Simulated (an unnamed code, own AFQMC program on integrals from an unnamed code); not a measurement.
# GeH2O (singlet): quantum Monte Carlo beside coupled cluster at scale of all distances = 0.864, cc-pVDZ, part 2 of 2

unnamed code, Gaussian basis, and an in-house AFQMC program on its integrals; all values are calculated; cc-pVDZ, frozen cores. Earlier steps stand in the parts before.

### Step 9. CCSDT(Q) on RHF

in.yaml

```yaml
crystal:
  periodic: [false, false, false]
  atoms:
    - {symbol: Ge, position_ang: [0.000000, 0.000000, 0.232583]}
    - {symbol: O, position_ang: [0.000000, 0.000000, -1.177707]}
    - {symbol: H, position_ang: [0.000000, 1.111627, 0.966218]}
    - {symbol: H, position_ang: [0.000000, -1.111627, 0.966218]}
basis:
  gaussian: {orbitals: cc-pVDZ}
magnetization: {spin_polarized: false}
correlation: {method: ccsdt_q, electrons: outside_noble_gas}
```

Launch:

```
dft run in.yaml --threads 1 --pin off --events-out ev --progress --plain --max-ram 1382MiB
```

The log of the run, cut to the lines that bear on the results:

```text
Functional definition: HF
  name "HF"
  cite "Fock, Z. Phys. 61, 126 (1930) doi:10.1007/BF01340294"
  parent pbe
[...]
976 factors; integrals over basis functions are off by at most 1.5e-7 eV
[...]
mean field -58536.88048162 eV, -2151.1906799769 hartree, gradient 1.1e-6 eV, S^2 0.000000; 0 other end points of the search recorded, 0 dependent functions left out
15 core orbitals not correlated: weight in the atoms' cores, before any rotation towards them, 0.953 or more for the frozen orbitals, at most 0.044 for the correlated occupied ones
reference -58536.88048162 eV, -2151.1906799769 hartree; 6, 6 occupied and 30, 30 virtual orbitals, 976 factors
second order -7.52641413 eV of doubles, -0.00000000 eV of singles
cycle   1  -7.55718132 eV  change   -3.1e-2 eV  update   1.1e-1
[...]
cycle  14  -8.12257969 eV  change   -9.3e-7 eV  update   8.7e-7
perturbative correction -0.02733669 eV, -0.0010046048 hartree
Total energy: -58545.03039800 eV, -2151.4901838796 hartree
```

Wall time 5.5 s (1 thread of Intel Xeon Platinum 8488C (Sapphire Rapids), shared host).

From the report: correlation -8.1499 eV; T1 0.019; largest double amplitude 0.10.

### Step 10. Phaseless AFQMC, CISD trial on RHF

It reads the integrals that the CCSD(T) run on this determinant wrote.

Launch:

```
afqmc ham --method phaseless --trial cisd --walkers 60 --populations 1 --least-time 40 --time-step 0.005 --steps-per-block 50 --equilibration-blocks 28 --max-blocks 300 --target-error 0.00042 --factor-cut 1e-05 --seed 121 --release-times 0.24,0.51,0.99,1.62,2.4 --release-step 0.03 --release-every 4 --taylor-order 6
```

The log of the run:

```text
orbitals 36  electrons 6 6  factors 293 of 545
reference energy -2151.19067349 Eh
CCSD correlation -0.29039931 Eh in 11 cycles, weight of the determinant in the CISD state 0.8954
energy of the start -2151.481073 Eh
 block  time / (1/Eh)  mean weight  energy / Eh
     1     0.250  1.0019  -2151.477496
     2     0.500  1.0014  -2151.480955
     3     0.750  1.0021  -2151.482050
     4     1.000  0.9999  -2151.481585
     5     1.250  0.9995  -2151.480841
     6     1.500  1.0027  -2151.485846
     7     1.750  0.9981  -2151.480547
     8     2.000  1.0013  -2151.482698
     9     2.250  0.9985  -2151.484343
    10     2.500  0.9972  -2151.492366
    17     4.250  1.0011  -2151.487917
    25     6.250  0.9991  -2151.488593
    33     8.250  0.9977  -2151.491674
    41    10.250  0.9989  -2151.490081
    49    12.250  0.9989  -2151.491540
    57    14.250  1.0017  -2151.494140
    65    16.250  0.9992  -2151.491359
    73    18.250  1.0011  -2151.485986
    81    20.250  0.9986  -2151.483898
    89    22.250  1.0001  -2151.491561
    97    24.250  1.0019  -2151.476981
   105    26.250  1.0024  -2151.487525
   113    28.250  0.9997  -2151.494244
   121    30.250  1.0000  -2151.503420
   129    32.250  0.9978  -2151.484684
   137    34.250  0.9995  -2151.485154
   145    36.250  0.9989  -2151.480805
   153    38.250  0.9994  -2151.486378
   161    40.250  1.0002  -2151.487339
   169    42.250  1.0036  -2151.498198
   177    44.250  1.0011  -2151.484455
   185    46.250  1.0003  -2151.493823
   193    48.250  1.0005  -2151.486168
   201    50.250  0.9976  -2151.482242
   209    52.250  0.9991  -2151.489935
   217    54.250  0.9970  -2151.481057
   225    56.250  1.0016  -2151.493768
   233    58.250  1.0023  -2151.509532
   241    60.250  0.9990  -2151.489416
   249    62.250  1.0034  -2151.486856
   257    64.250  1.0014  -2151.487630
   265    66.250  1.0017  -2151.495863
   273    68.250  0.9993  -2151.492702
   281    70.250  0.9985  -2151.484951
   289    72.250  0.9969  -2151.483564
   297    74.250  1.0014  -2151.482377
   305    76.250  0.9989  -2151.484292
   313    78.250  1.0013  -2151.493710
   321    80.250  1.0001  -2151.487991
blocks merged  error / Eh  count
     1  0.000344  300
     2  0.000406  150
     4  0.000475  75
     8  0.000519  37
    16  0.000592  18
    32  0.000791  9
released: time / (1/Eh)  energy / Eh  error  mean overlap
  0.24  -2151.489374  0.000589  0.9973
  0.51  -2151.489626  0.000520  0.9945
  0.99  -2151.490466  0.000579  0.9985
  1.62  -2151.490017  0.000630  0.9974
  2.40  -2151.491841  0.000918  0.9504
energy -2151.488642 +/- 0.000592 Eh
```

Energy -58544.9884 ± 0.0161 eV. Caveats: constraint bias not in the error. The error still grows with block length (0.0141 to 0.0215 eV), so the bar may be too small.

### Step 11. Phaseless AFQMC, single-determinant trial on RHF

It reads the integrals that the CCSD(T) run on this determinant wrote.

Launch:

```
afqmc ham --method phaseless --trial hf --walkers 120 --populations 1 --least-time 40 --time-step 0.005 --steps-per-block 20 --equilibration-blocks 112 --max-blocks 600 --target-error 0.00126 --factor-cut 1e-05 --seed 1271 --taylor-order 6
```

The log of the run:

```text
orbitals 36  electrons 6 6  factors 293 of 545
reference energy -2151.19067349 Eh
CCSD correlation -0.29039931 Eh in 11 cycles, weight of the determinant in the CISD state 0.8954
energy of the start -2151.190674 Eh
 block  time / (1/Eh)  mean weight  energy / Eh
     1     0.100  1.0029  -2151.268805
     2     0.200  1.0012  -2151.320860
     3     0.300  1.0021  -2151.369031
     4     0.400  1.0030  -2151.380086
     5     0.500  1.0019  -2151.405703
     6     0.600  1.0047  -2151.435246
     7     0.700  1.0013  -2151.427991
     8     0.800  1.0006  -2151.432891
     9     0.900  1.0019  -2151.450132
    10     1.000  1.0012  -2151.448134
    18     1.800  1.0006  -2151.468400
    35     3.500  0.9992  -2151.524894
    52     5.200  0.9998  -2151.447540
    69     6.900  1.0007  -2151.491060
    86     8.600  0.9987  -2151.460272
   103    10.300  0.9995  -2151.472389
   120    12.000  0.9998  -2151.474750
   137    13.700  0.9974  -2151.614681
   154    15.400  1.0001  -2151.521542
   171    17.100  0.9991  -2151.469843
   188    18.800  1.0000  -2151.473260
   205    20.500  1.0004  -2151.512022
   222    22.200  0.9969  -2151.482789
   239    23.900  0.9999  -2151.527406
   256    25.600  1.0015  -2151.532436
   273    27.300  1.0009  -2151.507461
   290    29.000  1.0001  -2151.575126
   307    30.700  0.9992  -2151.459118
   324    32.400  0.9981  -2151.476512
   341    34.100  0.9977  -2151.490883
   358    35.800  0.9981  -2151.492678
   375    37.500  0.9973  -2151.501578
   392    39.200  1.0008  -2151.508586
   409    40.900  1.0011  -2151.504050
   426    42.600  1.0016  -2151.463909
   443    44.300  0.9984  -2151.494290
   460    46.000  1.0002  -2151.507313
   477    47.700  1.0001  -2151.538158
   494    49.400  0.9986  -2151.484195
   511    51.100  0.9999  -2151.436488
   528    52.800  1.0006  -2151.492639
   545    54.500  1.0008  -2151.438424
   562    56.200  1.0025  -2151.577792
   579    57.900  0.9977  -2151.505415
   596    59.600  1.0002  -2151.488884
   613    61.300  0.9976  -2151.489842
   630    63.000  0.9994  -2151.524856
   647    64.700  0.9986  -2151.450830
   664    66.400  1.0012  -2151.469494
   681    68.100  0.9987  -2151.505823
   698    69.800  1.0012  -2151.474056
blocks merged  error / Eh  count
     1  0.001152  600
     2  0.001495  300
     4  0.001852  150
     8  0.002239  75
    16  0.002540  37
    32  0.002534  18
    64  0.002146  9
energy -2151.494447 +/- 0.002540 Eh
```

Energy -58545.1464 ± 0.0691 eV. Caveats: constraint bias not in the error; error above the target.

### Step 12. Free-projection AFQMC, CISD trial on RHF

It reads the integrals that the CCSD(T) run on this determinant wrote.

Launch:

```
afqmc ham --method free --trial cisd --walkers 60 --time-step 0.03 --max-blocks 80 --target-error 0.00042 --factor-cut 1e-05 --seed 1769 --times 0,0.21,0.42,0.81,1.2,1.8,2.4,3 --taylor-order 8
```

The log of the run:

```text
orbitals 36  electrons 6 6  factors 293 of 545
reference energy -2151.19067349 Eh
CCSD correlation -0.29039931 Eh in 11 cycles, weight of the determinant in the CISD state 0.8954
repeat  energy at the last time / Eh  error
    10  -2151.490819  0.002184
    20  -2151.490274  0.001404
    30  -2151.489770  0.001369
    40  -2151.489188  0.001220
    50  -2151.489158  0.001132
    60  -2151.489121  0.000988
    70  -2151.489421  0.000921
    80  -2151.489373  0.000841
time / (1/Eh)  energy / Eh  error  mean overlap
  0.00  -2151.480531  0.000434  1.1149
  0.21  -2151.485031  0.000412  1.1172
  0.42  -2151.486742  0.000399  1.1256
  0.81  -2151.488743  0.000446  1.1238
  1.20  -2151.489467  0.000472  1.1251
  1.80  -2151.489733  0.000540  1.1336
  2.40  -2151.489618  0.000641  1.1397
  3.00  -2151.489373  0.000841  1.1612
energy -2151.489373 +/- 0.000841 Eh
```

Hardware: 1 thread of Intel Xeon Platinum 8488C (Sapphire Rapids), shared host.

Energy -58545.0083 ± 0.0229 eV. Caveats: remainder of the start not in the error; error above the target.

### Step 13. UHF

in.yaml: that of step 9 with these lines changed.

```diff
@@ -9,3 +9,4 @@
   gaussian: {orbitals: cc-pVDZ}
-magnetization: {spin_polarized: false}
-correlation: {method: ccsdt_q, electrons: outside_noble_gas}
+magnetization: {spin_polarized: true, initial_magnetization: 0}
+hamiltonian: {xc: hf}
+output: {orbitals: {seedname: orbitals}}
```

Launch:

```
dft run in.yaml --threads 1 --pin off --events-out ev --progress --plain --max-ram 1382MiB
```

The log of the run:

```text
Functional definition: HF
  name "HF"
  cite "Fock, Z. Phys. 61, 126 (1930) doi:10.1007/BF01340294"
  parent pbe
  exchange = exact_x
  correlation = 0
545 factors; integrals over basis functions are off by at most 7.1e-4 eV
mean field evaluation 1: about -58532.7069 eV, gradient 3.2e1 eV
mean field evaluation 2: about -58532.7133 eV, gradient 3.2e1 eV
mean field evaluation 4: about -58536.8544 eV, gradient 1.5e0 eV
mean field evaluation 8: about -58536.8803 eV, gradient 9.3e-4 eV
mean field -58536.88030514 eV, -2151.1906734912 hartree, gradient 4.4e-6 eV, S^2 0.000000; 0 other end points of the search recorded, 0 dependent functions left out
reference -58536.88030514 eV, -2151.1906734912 hartree; 21, 21 occupied and 30, 30 virtual orbitals, 545 factors
Total energy: -58536.88030514 eV, -2151.1906734912 hartree
```

It took 0.75 s on 1 thread of Intel Xeon Platinum 8488C (Sapphire Rapids), shared host.

From the report: ⟨S²⟩ of the determinant 0.000 (pure singlet: 0.00).

### Step 14. All levels side by side

On the RHF determinant, counted from CCSDT(Q) (a yardstick, not exact):

```tsv
level	energy (eV)	from CCSDT(Q) (kJ/mol)	statistical error (kJ/mol)
HF	-58536.8803	+786.4	
MP2	-58544.4067	+60.2	
CCSD	-58544.7825	+23.9	
CCSD(T)	-58544.9881	+4.1	
CCSDT(Q)	-58545.0304	0.0	
Phaseless AFQMC, CISD trial, step 0.005, 60 walkers	-58544.9884	+4.0	1.6
Phaseless AFQMC, single-determinant trial, step 0.005, 120 walkers	-58545.1464	-11.2	6.7
Free-projection AFQMC, CISD trial, step 0.03, 60 walkers	-58545.0083	+2.1	2.2
```

The functionals' totals stand on their own zeros and serve differences with other points: PBE -58581.387 eV; r2SCAN -58591.020 eV; PBE0 -58582.931 eV; B3LYP -58593.529 eV; wB97M-V -58588.461 eV; B2PLYP -58579.170 eV.

### Step 15. Outcome

The summary covers parts 1 to 2.

| quantity | value |
| --- | --- |
| CCSD(T) on RHF from CCSDT(Q) | +4.1 kJ/mol |
| Phaseless AFQMC, CISD trial on RHF from CCSDT(Q) | +4.0 ± 1.6 kJ/mol |
| Phaseless AFQMC, single-determinant trial on RHF from CCSDT(Q) | -11.2 ± 6.7 kJ/mol |
| Free-projection AFQMC, CISD trial on RHF from CCSDT(Q) | +2.1 ± 2.2 kJ/mol |

In words: On RHF the phaseless walk with the CISD trial lies +4.0 kJ/mol from CCSDT(Q), within three error bars. Free projection has no constraint; at the last time it gives +2.1 ± 2.2 kJ/mol. Error bars are statistical and leave out the constraint, the time step and what remains of the start.
